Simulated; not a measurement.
Program: an electronic-structure code.

Input file:

```yaml
accuracy: low
crystal:
  lattice:
    - [-4.8228, -2.784445, 5.409]
    - [4.8228, -2.784445, 5.409]
    - [0.0, 5.56889, 5.409]
  atoms:
    - { symbol: Ca, position: [-0.02668815, 0.06487178, -0.00595556] }
    - { symbol: Mg, position: [0.48279514, 0.53350809, 0.47792689] }
    - { symbol: C, position: [0.26531927, 0.18638327, 0.27601417] }
    - { symbol: C, position: [0.74829801, 0.71846221, 0.76081897] }
    - { symbol: O, position: [0.7224736, 0.38167103, 0.57746747] }
    - { symbol: O, position: [0.64263957, 0.72987224, 0.35716671] }
    - { symbol: O, position: [0.37724033, 0.69172141, 0.65751622] }
    - { symbol: O, position: [0.36639524, 0.66296275, 0.28164248] }
    - { symbol: O, position: [0.27100551, 0.38557557, 0.6094477] }
    - { symbol: O, position: [0.55649986, 0.3381516, 0.32710644] }
    - { symbol: Ca, position: [0.50137447, 0.4663111, 0.04732458] }
    - { symbol: C, position: [0.76937242, 0.75361835, 0.21024625] }
    - { symbol: C, position: [0.26008035, 0.26003474, 0.74627328] }
    - { symbol: O, position: [0.1568975, 0.88099801, 0.79995957] }
    - { symbol: O, position: [0.22680226, 0.10294732, 0.43473507] }
    - { symbol: O, position: [0.92099195, 0.21878509, 0.74376992] }
    - { symbol: O, position: [0.80395368, 0.09157772, 0.34422458] }
    - { symbol: O, position: [0.73310414, 0.80205985, 0.58933994] }
    - { symbol: O, position: [0.07004268, 0.77926076, 0.31103632] }
    - { symbol: Ca, position: [0.49736014, 0.00945275, 0.50219779] }
    - { symbol: Mg, position: [0.04101736, 0.49333987, 0.0009608] }
    - { symbol: C, position: [0.76428373, 0.26725369, 0.71681468] }
    - { symbol: C, position: [0.22797189, 0.78370336, 0.23492078] }
    - { symbol: O, position: [0.18030117, 0.34305013, 0.21774666] }
    - { symbol: O, position: [0.2374917, 0.59198246, 0.93127059] }
    - { symbol: O, position: [0.88806688, 0.59080505, 0.18671936] }
    - { symbol: O, position: [0.86735798, 0.56294432, 0.80613541] }
    - { symbol: O, position: [0.81050252, 0.31904119, 0.10948549] }
    - { symbol: O, position: [0.13389627, 0.26553701, 0.8899085] }
    - { symbol: Ca, position: [-0.00943493, 0.50534091, 0.46405618] }
    - { symbol: Mg, position: [0.49540851, 0.01155369, -0.03127895] }
    - { symbol: C, position: [0.26103591, 0.73701764, 0.80217034] }
    - { symbol: C, position: [0.73580969, 0.2582209, 0.25889279] }
    - { symbol: O, position: [0.75630291, 0.90994145, 0.10402196] }
    - { symbol: O, position: [0.6140619, 0.22943202, 0.8443057] }
    - { symbol: O, position: [0.44022064, 0.14926581, 0.18959168] }
    - { symbol: O, position: [0.37901449, 0.1118781, 0.74419009] }
    - { symbol: O, position: [0.2556536, 0.92499915, 0.11293543] }
    - { symbol: O, position: [0.62939111, 0.78853444, 0.88615353] }
total_charge: -2
basis:
  ecutwfc: 420.0
kpoints:
  mp_grid: { grid: [1, 1, 1] }
hamiltonian:
  xc: pbe
scf:
  occupations: { method: fermi_dirac, width: 0.05 }
  lower_state_search: "off"
  max_iter: 92
md:
  timestep: 1
  n_steps: 25
  ensemble: nve
  temperature: 2400.0
  initial_velocities: zero
  seed: 434527
  friction: 0.01
```

Launched with:

```bash
$ dft run input.yaml --threads 1 --pin off --max-ram 3072MiB --backend cpu --events-out ev --progress --plain --runs-dir out
```

Does this input run?

The input was rejected before any iteration.

```
Error: 2 input errors — fix all and re-run
  1. invalid value for `md.temperature`: is set but nothing consumes it — an nve run with initial_velocities: zero has no temperature; set ensemble: nvt_langevin / nvt_nose_hoover / npt_langevin, or initial_velocities: maxwell_boltzmann, or drop the field
  2. invalid value for `md.friction`: only applies to ensemble: nvt_langevin or npt_langevin — drop it or switch ensemble
```

Timing: the PBE dynamics run behind this (39 atoms in its input) lasted 0.02 s of wall time on one thread of AMD EPYC 9R45 (Zen 5). The host was shared, so the time is rough. The program was a development build.
